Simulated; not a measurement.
# HfNCl: a jump into a vacancy on the N sites, part 2 of 3

Aim: for HfNCl, relax the cell and find the energy that an atom of N needs to jump into a neighbouring vacancy.

DFT PBE+D3(BJ), scalar-relativistic, plane waves, PAW. The steps go on from the part before.

## 3. Full relaxation

File input.yaml:

```yaml
crystal:
  lattice:
    - [1.7822934483, 1.0290076021, 9.5231578063]
    - [-1.7822934483, 1.0290076021, 9.5231578063]
    - [0.0, -2.0580152043, 9.5231578063]
  atoms:
    - { symbol: Hf, position: [0.87876347, 0.87876347, 0.87876347] }
    - { symbol: Hf, position: [0.12123653, 0.12123653, 0.12123653] }
    - { symbol: "N", position: [0.80344154, 0.80344154, 0.80344154] }
    - { symbol: "N", position: [0.19655846, 0.19655846, 0.19655846] }
    - { symbol: Cl, position: [0.60859855, 0.60859855, 0.60859855] }
    - { symbol: Cl, position: [0.39140145, 0.39140145, 0.39140145] }
basis:
  ecutwfc: 420
kpoints:
  mp_grid: { grid: [9, 9, 9] }
hamiltonian:
  xc: pbe
  dispersion: d3bj
scf:
  occupations: { method: gaussian, width: 0.02 }
output:
  forces: true
  stress: true
  eigenvalues: true
  write_density: true
  write_potential: true
  elf: true
  volumetric_format: npy
relax:
  adjacent_minimum: "off"
  f_tol: 0.005
  max_steps: 80
  cell: { stress_tol: 0.05 }
```

The run is started by

```sh
$ dft run input.yaml --threads 4 --pin off --max-ram 9216MiB --backend cpu --events-out ev --progress --plain --runs-dir out
```

The program printed:

```text
Warning: RAYON_NUM_THREADS=4 ignored (pool sized by the plan → 4); use --threads N
basis.fft_grid_basis auto: the FFT boxes are laid along the combinations [[1, -1, 0], [0, 1, 0], [0, -1, 1]] of the cell's own vectors, 3.565, 9.743 and 3.565 Å long. The dense box has 24×72×24 points. Along the cell's own vectors, as sized, it would have 72×72×72, 9.00 times as many. Of the 12 symmetry operations that the crystal satisfies within crystal.symmetry.tolerance (time reversal apart; of a slab, those that keep its plane) the dense box along the cell's own vectors carries 12, and the one as laid loses 8 of those. basis.fft_grid_basis: typed keeps the cell's own vectors: state it where this run's energies or levels are differenced outside the engine with another run's, or held beside a run that keeps those vectors. Those combinations have planes normal to reciprocal vector 3, as the cell's own vectors have. Each planar average written beside output.write_density, output.write_potential has a row for each plane of the box: 24. The volumetric files lie along those combinations, not along the cell's own vectors: a cube or XSF file states them, and fields.json those of NumPy files.
Engine: dft, aarch64-unknown-linux-gnu
Pseudopotentials: kind: paw
Pseudopotential: Hf, paw, valence charge 26, recommended cutoff 420 eV (normal), Hf.paw
Pseudopotential: N, paw, valence charge 5, recommended cutoff 420 eV (normal), N.paw
Pseudopotential: Cl, paw, valence charge 7, recommended cutoff 420 eV (normal), Cl.paw
Functional definition: PBE
  parameter kappa = 0.804
  parameter beta = 0.06672455060314922
  exchange = pbe_x(kappa = kappa, mu = beta*pi^2/3)
  correlation = pbe_c(beta = beta)
Crystal: 6 atoms, lattice volume = 104.792 Å³
Basis set: ecut = 420 eV, 2011 PW (Γ), FFT grids on a1−a2, a2, −a2+a3, exchange–correlation on 48×144×48 points (8 copies of the dense FFT grid, shifted against one another)
Bands: 46, of which v1, the nominal top of the filled ones, is band 38 counted from 1 (37 counted from 0)
Symmetry: 12 space group operations
Space group: R-3m (ITA 166), of the structure as read, at distance tolerance 4.7e-5 Å
k-points: 85 of 729
Non-local potential: Hf, projectors of the file, l = 0: 3, l = 1: 2, l = 2: 2, l = 3: 3
Non-local potential: N, projectors of the file, l = 0: 2, l = 1: 2, l = 2: 1
Non-local potential: Cl, projectors of the file, l = 0: 2, l = 1: 2, l = 2: 2
PAW form: soft (Blöchl's): semilocal exchange-correlation on the pseudo side does not see the compensation charge
PAW one-centre angular grid: Hf, 590 points (default); XC on 64 Gauss nodes
PAW one-centre angular grid: N, 110 points (default); XC on 64 Gauss nodes
PAW one-centre angular grid: Cl, 110 points (default); XC on 64 Gauss nodes
Initial density: superposition of atomic densities (neutral atoms: chi_scale 0, normalization atom), corrected by the library's trained network
Initial wavefunctions: pseudopotential atomic-orbital guess
Functional: x = pbe(κ = 0.804, μ = 0.2195149727645171), c = pbe(β = 0.06672455060314922)
SCF iter   1: F=—  HF=-34382.197068 eV  |F-HF|=—  |Δ(HF+E_count)|=         —  Δρ=3.14e-3  dr2=2.59e-2  ethr=1.77e-3  ⟨swp⟩=6.8  Hψ=13626  notcnv=0  defer=1
preconditioner: auto → Resta (q_TF=auto, 2.586 Å⁻¹)  ε∞=4.3  [insulator: Δε(μ)=2.212 eV  Ē_g=16.874 eV  σ=0.020 eV  W_gap=1.00  n_scr=36 (ndim 8)  ℏωp=30.8 eV  f_vac=0.147  D(μ)=0.00/eV (n_scr^D=0)  ε∞_Penn≈4.3]
SCF iter   2: F=—  HF=-34382.192654 eV  |F-HF|=—  |Δ(HF+E_count)|=   4.41e-3  Δρ=1.61e-3  dr2=4.06e-3  ethr=3.41e-5  ⟨swp⟩=2.5  Hψ=7575  notcnv=0  defer=203
SCF iter   3: F=—  HF=-34382.192699 eV  |F-HF|=—  |Δ(HF+E_count)|=   4.49e-5  Δρ=7.15e-4  dr2=7.96e-4  ethr=5.34e-6  ⟨swp⟩=2.0  Hψ=5238  notcnv=0  defer=203
SCF iter   4: F=—  HF=-34382.192788 eV  |F-HF|=—  |Δ(HF+E_count)|=   8.89e-5  Δρ=2.57e-4  dr2=7.32e-5  ethr=1.05e-6  ⟨swp⟩=2.0  Hψ=6180  notcnv=0  defer=203
SCF iter   5: F=—  HF=-34382.192797 eV  |F-HF|=—  |Δ(HF+E_count)|=   9.32e-6  Δρ=1.13e-4  dr2=1.23e-5  ethr=9.63e-8  ⟨swp⟩=2.0  Hψ=6937  notcnv=0  defer=203
SCF iter   6: F=—  HF=-34382.192799 eV  |F-HF|=—  |Δ(HF+E_count)|=   2.14e-6  Δρ=4.13e-5  dr2=1.95e-6  ethr=1.61e-8  ⟨swp⟩=2.0  Hψ=6937  notcnv=0  defer=203
SCF iter   7: F=—  HF=-34382.192802 eV  |F-HF|=—  |Δ(HF+E_count)|=   2.75e-6  Δρ=1.58e-5  dr2=3.65e-7  ethr=2.56e-9  ⟨swp⟩=2.0  Hψ=6126  notcnv=0  defer=203
SCF iter   8: F=-34382.192803 eV  HF=-34382.192803 eV  |F-HF|=5.90e-8  |Δ(HF+E_count)|=   8.50e-7  Δρ=4.19e-6  dr2=3.41e-8  ethr=1.32e-10  ⟨swp⟩=15.1  Hψ=31293  notcnv=0
SCF 1 converged in 8 iterations: F = -34382.192803 eV  dr2 = 3.41e-8
relax step   1: F+E_penalty+E_count = -34382.19280266 eV  Δ(F+E_penalty+E_count) = +0.000e0 eV  max|allowed force component| = 1.916e-1 eV/Å  Δτ_max = 0.0000 Å  P = +1.109 GPa  Ω = 104.792 Å³  (8 SCF iters, dr2 threshold 1.00e-7 eV, accepted)
Crystal: 6 atoms, lattice volume = 102.454 Å³
Basis set: ecut = 420 eV, 1957 PW (Γ), FFT grids on a1−a2, a2, −a2+a3, exchange–correlation on 48×144×48 points (8 copies of the dense FFT grid, shifted against one another)
Initial density: handed on by an earlier stage of this run
Initial wavefunctions: those handed on with the density
iter 1 solved again at ethr=3.10e-4 eV; its pass at ethr=3.10e-3 eV (dr2=2.36e-1 eV) is discarded
SCF iter   1: F=—  HF=-34382.266319 eV  |F-HF|=—  |Δ(HF+E_count)|=         —  Δρ=1.07e-2  dr2=2.34e-1  ethr=3.10e-4  ⟨swp⟩=2.2  Hψ=18526  notcnv=0
preconditioner: auto → Resta (q_TF=auto, 2.596 Å⁻¹)  ε∞=4.4  [insulator: Δε(μ)=2.130 eV  Ē_g=16.813 eV  σ=0.020 eV  W_gap=1.00  n_scr=36 (ndim 8)  ℏωp=31.1 eV  f_vac=0.113  D(μ)=0.00/eV (n_scr^D=0)  ε∞_Penn≈4.4]
SCF iter   2: F=—  HF=-34382.216379 eV  |F-HF|=—  |Δ(HF+E_count)|=   4.99e-2  Δρ=5.01e-3  dr2=3.71e-2  ethr=3.08e-4  ⟨swp⟩=2.8  Hψ=5609  notcnv=0
SCF iter   3: F=—  HF=-34382.207428 eV  |F-HF|=—  |Δ(HF+E_count)|=   8.95e-3  Δρ=1.35e-3  dr2=2.40e-3  ethr=4.88e-5  ⟨swp⟩=3.4  Hψ=6293  notcnv=0
SCF iter   4: F=—  HF=-34382.207240 eV  |F-HF|=—  |Δ(HF+E_count)|=   1.88e-4  Δρ=3.14e-4  dr2=1.46e-4  ethr=3.16e-6  ⟨swp⟩=2.0  Hψ=6083  notcnv=0
SCF iter   5: F=—  HF=-34382.207294 eV  |F-HF|=—  |Δ(HF+E_count)|=   5.42e-5  Δρ=1.21e-4  dr2=1.73e-5  ethr=1.92e-7  ⟨swp⟩=2.0  Hψ=6713  notcnv=0
SCF iter   6: F=—  HF=-34382.207314 eV  |F-HF|=—  |Δ(HF+E_count)|=   2.04e-5  Δρ=1.09e-4  dr2=1.32e-5  ethr=2.27e-8  ⟨swp⟩=2.0  Hψ=6714  notcnv=0
SCF iter   7: F=-34382.207312 eV  HF=-34382.207312 eV  |F-HF|=8.24e-7  |Δ(HF+E_count)|=   2.80e-6  Δρ=1.89e-5  dr2=3.85e-7  ethr=7.89e-10  ⟨swp⟩=8.9  Hψ=33414  notcnv=0
SCF 2 converged in 7 iterations: F = -34382.207312 eV  dr2 = 3.85e-7
relax step   2: F+E_penalty+E_count = -34382.20731234 eV  Δ(F+E_penalty+E_count) = -1.451e-2 eV  max|allowed force component| = 1.793e-1 eV/Å  Δτ_max = 0.1218 Å  P = -0.660 GPa  Ω = 102.454 Å³  energy of the carried Pulay correction = +3.348e-3 eV  (7 SCF iters, dr2 threshold 6.00e-7 eV, accepted)
Crystal: 6 atoms, lattice volume = 102.770 Å³
Basis set: ecut = 420 eV, 1981 PW (Γ), FFT grids on a1−a2, a2, −a2+a3, exchange–correlation on 48×144×48 points (8 copies of the dense FFT grid, shifted against one another)
iter 1 solved again at ethr=8.79e-6 eV; its pass at ethr=3.10e-3 eV (dr2=6.68e-3 eV) is discarded
SCF iter   1: F=—  HF=-34382.213348 eV  |F-HF|=—  |Δ(HF+E_count)|=         —  Δρ=1.85e-3  dr2=6.40e-3  ethr=8.79e-6  ⟨swp⟩=3.0  Hψ=15431  notcnv=0  defer=1
preconditioner: auto → Resta (q_TF=auto, 2.594 Å⁻¹)  ε∞=4.4  [insulator: Δε(μ)=2.190 eV  Ē_g=16.837 eV  σ=0.020 eV  W_gap=1.00  n_scr=36 (ndim 8)  ℏωp=31.1 eV  f_vac=0.124  D(μ)=0.00/eV (n_scr^D=0)  ε∞_Penn≈4.4]
SCF iter   2: F=—  HF=-34382.211966 eV  |F-HF|=—  |Δ(HF+E_count)|=   1.38e-3  Δρ=8.98e-4  dr2=1.16e-3  ethr=8.42e-6  ⟨swp⟩=2.0  Hψ=5465  notcnv=0
SCF iter   3: F=—  HF=-34382.211691 eV  |F-HF|=—  |Δ(HF+E_count)|=   2.75e-4  Δρ=2.16e-4  dr2=6.88e-5  ethr=1.52e-6  ⟨swp⟩=2.0  Hψ=4944  notcnv=0
SCF iter   4: F=—  HF=-34382.211665 eV  |F-HF|=—  |Δ(HF+E_count)|=   2.60e-5  Δρ=1.16e-4  dr2=1.70e-5  ethr=9.06e-8  ⟨swp⟩=2.0  Hψ=7111  notcnv=0
SCF iter   5: F=—  HF=-34382.211647 eV  |F-HF|=—  |Δ(HF+E_count)|=   1.80e-5  Δρ=5.35e-5  dr2=3.57e-6  ethr=2.24e-8  ⟨swp⟩=2.0  Hψ=7140  notcnv=0
SCF iter   6: F=—  HF=-34382.211650 eV  |F-HF|=—  |Δ(HF+E_count)|=   2.52e-6  Δρ=3.33e-5  dr2=1.14e-6  ethr=4.70e-9  ⟨swp⟩=2.0  Hψ=6460  notcnv=0
SCF iter   7: F=-34382.211650 eV  HF=-34382.211650 eV  |F-HF|=4.61e-8  |Δ(HF+E_count)|=   3.32e-7  Δρ=9.88e-6  dr2=9.51e-8  ethr=7.89e-10  ⟨swp⟩=11.5  Hψ=30867  notcnv=0
SCF 3 converged in 7 iterations: F = -34382.211650 eV  dr2 = 9.51e-8
  Residual-converged pass: ⟨swp⟩=1.0  Hψ=4251  notcnv=0  max |occ|·‖R‖ = 7.1e-9 eV (tolerance 1.0e-8 eV)  dr2=9.51e-8  dr2_onsite=4.99e-8  max |Δocc| = 0.0e0
relax step   3: F+E_penalty+E_count = -34382.21165003 eV  Δ(F+E_penalty+E_count) = -4.338e-3 eV  max|allowed force component| = 3.018e-2 eV/Å  Δτ_max = 0.0274 Å  P = -0.239 GPa  Ω = 102.770 Å³  energy of the carried Pulay correction = +2.891e-3 eV  (7 SCF iters, dr2 threshold 6.00e-7 eV, accepted)
[... 10 lines left out ...]
relax step   4: F+E_penalty+E_count = -34382.21252421 eV  Δ(F+E_penalty+E_count) = -8.742e-4 eV  max|allowed force component| = 5.137e-2 eV/Å  Δτ_max = 0.0062 Å  P = +0.003 GPa  Ω = 102.332 Å³  energy of the carried Pulay correction = +3.526e-3 eV  (6 SCF iters, dr2 threshold 2.68e-7 eV, accepted)
[... 10 lines left out ...]
relax step   5: F+E_penalty+E_count = -34382.21284189 eV  Δ(F+E_penalty+E_count) = -3.177e-4 eV  max|allowed force component| = 1.362e-3 eV/Å  Δτ_max = 0.0043 Å  P = +0.010 GPa  Ω = 102.242 Å³  energy of the carried Pulay correction = +3.656e-3 eV  (5 SCF iters, dr2 threshold 1.65e-7 eV, accepted)
[... 12 lines left out ...]
relax step   6: F+E_penalty+E_count = -34382.21006963 eV  Δ(F+E_penalty+E_count) = +2.772e-3 eV  max|allowed force component| = 2.531e-3 eV/Å  Δτ_max = 0.0000 Å  P = -0.032 GPa  Ω = 102.242 Å³  stress off target by 8.06e-2 GPa  SCF on the basis re-selected at this cell (its energy is not comparable with the rows above)  (7 SCF iters)
[... 12 lines left out ...]
relax step   7: F+E_penalty+E_count = -34382.21046135 eV  Δ(F+E_penalty+E_count) = -3.917e-4 eV  max|allowed force component| = 2.102e-3 eV/Å  Δτ_max = 0.0062 Å  P = +0.002 GPa  Ω = 102.018 Å³  energy of the carried Pulay correction = +3.291e-4 eV  (7 SCF iters, dr2 threshold 1.63e-8 eV, accepted)
iter 1 solved again at ethr=1.80e-7 eV; its pass at ethr=3.10e-3 eV (dr2=1.37e-4 eV) is discarded
SCF iter   1: F=—  HF=-34382.210126 eV  |F-HF|=—  |Δ(HF+E_count)|=         —  Δρ=1.19e-5  dr2=3.17e-8  ethr=1.80e-7  ⟨swp⟩=3.8  Hψ=25114  notcnv=0
eigensolver tolerance schedule: the retry pair's looser diagonalisation over-reported the residual by 4315.86 of it (diagonalisation noise at 0.33 of the residual, at the tolerance the schedule requests for it); recorded, not acted on — ethr = c·dr2/N_el stays at c = 1.0e-1
preconditioner: auto → Resta (q_TF=auto, 2.598 Å⁻¹)  ε∞=4.4  [insulator: Δε(μ)=2.181 eV  Ē_g=16.843 eV  σ=0.020 eV  W_gap=1.00  n_scr=36 (ndim 8)  ℏωp=31.2 eV  f_vac=0.118  D(μ)=0.00/eV (n_scr^D=0)  ε∞_Penn≈4.4]
SCF iter   2: F=—  HF=-34382.210152 eV  |F-HF|=—  |Δ(HF+E_count)|=   2.57e-5  Δρ=6.21e-6  dr2=1.20e-8  ethr=4.17e-11  ⟨swp⟩=3.0  Hψ=10305  notcnv=0
SCF iter   3: F=—  HF=-34382.210152 eV  |F-HF|=—  |Δ(HF+E_count)|=   1.18e-8  Δρ=3.60e-6  dr2=3.52e-9  ethr=1.58e-11  ⟨swp⟩=2.0  Hψ=6120  notcnv=0
SCF iter   4: F=—  HF=-34382.210152 eV  |F-HF|=—  |Δ(HF+E_count)|=   9.60e-9  Δρ=8.96e-7  dr2=4.61e-10  ethr=4.64e-12  ⟨swp⟩=2.0  Hψ=6366  notcnv=0
SCF iter   5: F=—  HF=-34382.210152 eV  |F-HF|=—  |Δ(HF+E_count)|=   1.22e-9  Δρ=2.88e-7  dr2=9.60e-11  ethr=1.00e-12  ⟨swp⟩=2.5  Hψ=6965  notcnv=0
SCF iter   6: F=-34382.210152 eV  HF=-34382.210152 eV  |F-HF|=1.46e-11  |Δ(HF+E_count)|=  2.55e-10  Δρ=1.65e-7  dr2=3.11e-11  ethr=1.00e-12  ⟨swp⟩=6.4  Hψ=19496  notcnv=0
SCF 8 converged in 6 iterations: F = -34382.210152 eV  dr2 = 3.11e-11
relax step   8: F+E_penalty+E_count = -34382.21015179 eV  Δ(F+E_penalty+E_count) = +3.096e-4 eV  max|allowed force component| = 2.071e-3 eV/Å  Δτ_max = 0.0000 Å  P = -0.000 GPa  Ω = 102.018 Å³  stress off target by 1.39e-2 GPa  SCF on the basis re-selected at this cell (its energy is not comparable with the rows above)  (6 SCF iters)
basis re-selected at this cell: Δ(F+E_penalty+E_count) = +3.096e-4 eV, ΔP = -0.003 GPa vs the last step (what re-selecting the basis moved, of the pressure what is left beyond the Pulay correction that the steps carried, after the strain that the cell walked since its last selection, with what the two solves' SCF thresholds leave and, on support functions, any second-order correction that the steps lacked; it is no measure of the basis error at this ecutwfc). This SCF's stress stands 1.39e-2 GPa from its target on what of the cell is left free (relax.cell.stress_tol is 5.00e-2 GPa) and its largest allowed force component is 2.07e-3 eV/Å (relax.f_tol is 5.00e-3 eV/Å): within both
SCF converged after 6 iterations
Free energy (F): -34382.210152 eV
Harris-Foulkes:  -34382.210152 eV  (|F-HF|=1.46e-11)
Internal energy: -34382.210152 eV  (E = F + TS)
E sigma→0 (E₀):  -34382.210152 eV
Fermi energy:    11.948916 eV
--- Per-component energies (eV) ---
  E_band       = -265.972651
  E_kinetic    = 1430.392265
  E_local      = -19620.977244  (includes V_loc(G=0)·N_el)
  E_nonlocal   = -2338.212172
  E_hartree    = 9188.689317
  E_xc         = -935.871138
  E_vxc        = -931.128371  (∫ρ·V_xc dr)
  E_paw        = -15427.555533  (= ΣΔE_a)
  E_vpaw       = 2816.573775  (= ΣTr[D̂ρ^β])
  E_aug_tail   = 0.000374  (compensation charges beyond the density's cutoff)
  E_ewald      = -6677.071659
  E_disp       = -1.604361  (pairwise vdW)
  E_smearing   = -0.000000  (= −TS)
  E_closure    = 0.000000  (closes the sum)
  Σ components = -34382.210152   (vs F -34382.210152, Δ=0.00e0)
--- Forces (eV/Å), atoms counted from 1 ---
  atom   1  Hf     0.00000000     0.00000000    -0.00207082
  atom   2  Hf     0.00000000    -0.00000000     0.00207082
  atom   3  N      0.00000000    -0.00000000     0.00166954
  atom   4  N      0.00000000     0.00000000    -0.00166954
  atom   5  Cl     0.00000000     0.00000000    -0.00025901
  atom   6  Cl     0.00000000    -0.00000000     0.00025901
  max |Σ_I F_I| component: 4.63e-18 eV/Å
--- Stress (GPa, compression-positive) ---
        0.006402       0.000000      -0.000000
        0.000000       0.006402       0.000000
       -0.000000       0.000000      -0.013869
  P = ⅓ Tr σ = -0.0004 GPa (-0.004 kbar)
--- Band table (eV; the first three rows and the last of 85) ---
  k-point 0: bands = ["-50.2933", "-50.2741", "-19.2407", "-18.9302", "-18.9302", "-18.9091", "-18.8685", "-18.8685", "-4.5028", "-4.0907", "-2.8481", "-2.2169", "-0.2193", "-0.2193", "-0.2153", "-0.2104", "-0.2104", "-0.1868", "-0.1867", "-0.1867", "-0.1765", "-0.1765", "-0.1505", "-0.1488", "-0.1012", "0.0787", "6.4321", "6.7743", "6.7743", "7.3850", "7.3850", "7.6150", "8.0832", "9.3451", "9.3451", "9.3803", "9.3803", "10.8586", "14.1688", "14.1688", "14.6622", "15.3051", "15.3051", "15.5204", "15.9629", "18.7736"]
  k-point 1: bands = ["-50.2916", "-50.2735", "-19.2339", "-18.9836", "-18.9399", "-18.9002", "-18.8934", "-18.8743", "-4.3958", "-4.0264", "-2.7944", "-2.1673", "-0.2203", "-0.2182", "-0.2173", "-0.2086", "-0.2049", "-0.1884", "-0.1874", "-0.1861", "-0.1788", "-0.1770", "-0.1546", "-0.1525", "-0.0994", "0.0745", "6.4034", "6.5229", "6.8790", "7.1524", "7.5683", "7.7771", "8.3872", "8.9109", "9.1283", "9.1802", "9.4094", "10.7171", "14.2617", "14.2811", "14.7264", "15.3994", "15.7152", "15.8903", "16.4505", "18.8897"]
  k-point 2: bands = ["-50.2874", "-50.2722", "-19.2234", "-19.0817", "-18.9660", "-18.9638", "-18.8956", "-18.8894", "-4.1377", "-3.8719", "-2.6355", "-2.0351", "-0.2221", "-0.2157", "-0.2154", "-0.2043", "-0.1973", "-0.1908", "-0.1895", "-0.1850", "-0.1836", "-0.1788", "-0.1641", "-0.1601", "-0.0983", "0.0536", "6.1766", "6.3578", "7.0034", "7.1547", "7.4850", "8.0206", "8.1272", "8.7859", "8.7901", "9.0795", "9.3733", "10.3556", "14.4740", "14.4784", "15.0984", "15.6163", "16.3760", "16.7829", "17.2527", "17.8509"]
  k-point 84: bands = ["-50.2916", "-50.2735", "-19.2339", "-18.9836", "-18.9399", "-18.9002", "-18.8934", "-18.8743", "-4.2638", "-4.1968", "-2.7345", "-2.1838", "-0.2203", "-0.2182", "-0.2173", "-0.2086", "-0.2051", "-0.1884", "-0.1874", "-0.1858", "-0.1788", "-0.1770", "-0.1546", "-0.1525", "-0.0965", "0.0689", "6.2202", "6.8191", "6.8853", "7.1433", "7.4652", "7.5519", "8.6569", "8.8807", "9.1804", "9.2602", "9.3696", "10.5722", "14.2538", "14.2617", "14.7024", "15.3885", "15.7752", "15.9183", "16.9747", "17.7611"]
--- Relaxed structure (6 steps of the walk, 6 accepted, 2 SCFs on fresh bases) ---
  F+E_penalty+E_count = -34382.21015179 eV   max|allowed force component| = 2.071e-3 eV/Å   (the final SCF, on the basis selected at the relaxed cell)
  cell:  # Å, volume = 102.0177 Å³
    - [1.786890613619071, 1.0316617767692424, 9.223354519303282]
    - [-1.786890613619071, 1.0316617767692424, 9.223354519303282]
    - [-1.788784536994802e-33, -2.0633235535869128, 9.223354519297864]
  atoms:
    - { symbol: Hf, position: [0.8805286053550485, 0.8805286053550485, 0.8805286053550485] }
    - { symbol: Hf, position: [0.11947139464495166, 0.11947139464495166, 0.11947139464495166] }
    - { symbol: N, position: [0.8022812030800425, 0.8022812030800425, 0.8022812030800426] }
    - { symbol: N, position: [0.1977187969199574, 0.1977187969199574, 0.1977187969199574] }
    - { symbol: Cl, position: [0.6124423104939942, 0.6124423104939942, 0.6124423104939943] }
    - { symbol: Cl, position: [0.3875576895060058, 0.3875576895060058, 0.38755768950600583] }
```

Run time: 63 s. Hardware: 4 threads of Arm Neoverse V1, shared host; peak memory 0.67 GiB.

The steps of the relaxation:

```csv
step,E - E(step 1) (eV/cell),largest force component (eV/Å),pressure (GPa),volume (Å³)
1,0.0000,0.1916,1.11,104.79
2,-0.0145,0.1793,-0.66,102.45
3,-0.0188,0.0302,-0.24,102.77
4,-0.0197,0.0514,0.00,102.33
5,-0.0200,0.0014,0.01,102.24
6,-0.0173,0.0025,-0.03,102.24
7,-0.0177,0.0021,0.00,102.02
8,-0.0173,0.0021,0.00,102.02
```

Step 1 is the start. Steps 6, 8 each repeat the geometry before them on a plane-wave basis chosen anew, so the energy can jump there without any move.

Lengths and angles in the start's conventional setting:

|  | before | after | change |
| --- | --- | --- | --- |
| a (Å) | 3.565 | 3.574 | +0.3 % |
| b (Å) | 3.565 | 3.574 | +0.3 % |
| c (Å) | 28.569 | 27.670 | -3.1 % |
| volume (Å³/atom) | 17.47 | 17.00 | -2.6 % |
| shortest distance (Å) | 2.105 | 2.111 | +0.3 % |
| space group (0.01 Å) | R-3m | R-3m | same |

Forces and stress were held to the start's 12 operations: a distortion of lower symmetry was not tested.

The maps below are laid out on this run's own conventional cell (a, b, c = 3.574, 3.574, 27.670 Å).

Density in a lattice plane of the grid's cell (edges 3.57 and 27.67 Å, at 0.000 of the third edge), which holds Hf and N and Cl.

Ten even steps from '0' (0.01 e/Å³) to '9' (10.29 e/Å³):
```
000000
920002
100000
310001
000000
000000
000000
110001
000000
000000
000000
110001
000000
000000
000000
310001
100000
920002
000000
000000
```
Columns run along the first of these edges and rows up along the second, over one cell in 6 and 20 even steps from the bottom left corner. Atoms in the plane (fractional): Hf at (0.00, 0.88), Hf at (1.00, 0.12), N at (1.00, 0.80), N at (1.00, 0.20), Cl at (1.00, 0.61), Cl at (1.00, 0.39).

ELF in the same plane.

Ten even steps from ' ' (0.00) to '@' (0.86):
```
  ..%%@@%%..
@@**  ..  **
++..::##::..
  @@::..::@@
..  ::==::  
    **%%**  
@@%%::  ::%%
**@@##  ##@@
..  ..::..  
    ......  
..  ..::..  
**@@##  ##@@
@@%%::  ::%%
    **%%**  
..  ::==::  
  @@::..::@@
++..::##::..
@@**  ..  **
  ..%%@@%%..
            
```
Columns run along the first of these edges and rows up along the second, over one cell in 6 and 20 even steps from the bottom left corner. Atoms in the plane (fractional): Hf at (0.00, 0.88), Hf at (1.00, 0.12), N at (1.00, 0.80), N at (1.00, 0.20), Cl at (1.00, 0.61), Cl at (1.00, 0.39).

Both are smooth fields of the valence electrons: close to the nuclei they are not physical.

The highest ELF values outside the cores: 0.90 in the shell around Cl, 0.8 Å from Cl; 0.90 beside Cl, off the lines to its neighbours, 0.8 Å from Cl; 0.84 in the shell around N, 0.7 Å from N.

## 4. Setting up the jump

The supercell lacks one N atom, at fractional position (0.302, 0.802, 0.593), and holds 23 atoms and a charge of +3 e on a uniform background. Atom 13 (N), 2.69 Å away, is to jump into the empty site. The cell is fixed.

(Continued in part 3 of 3.)
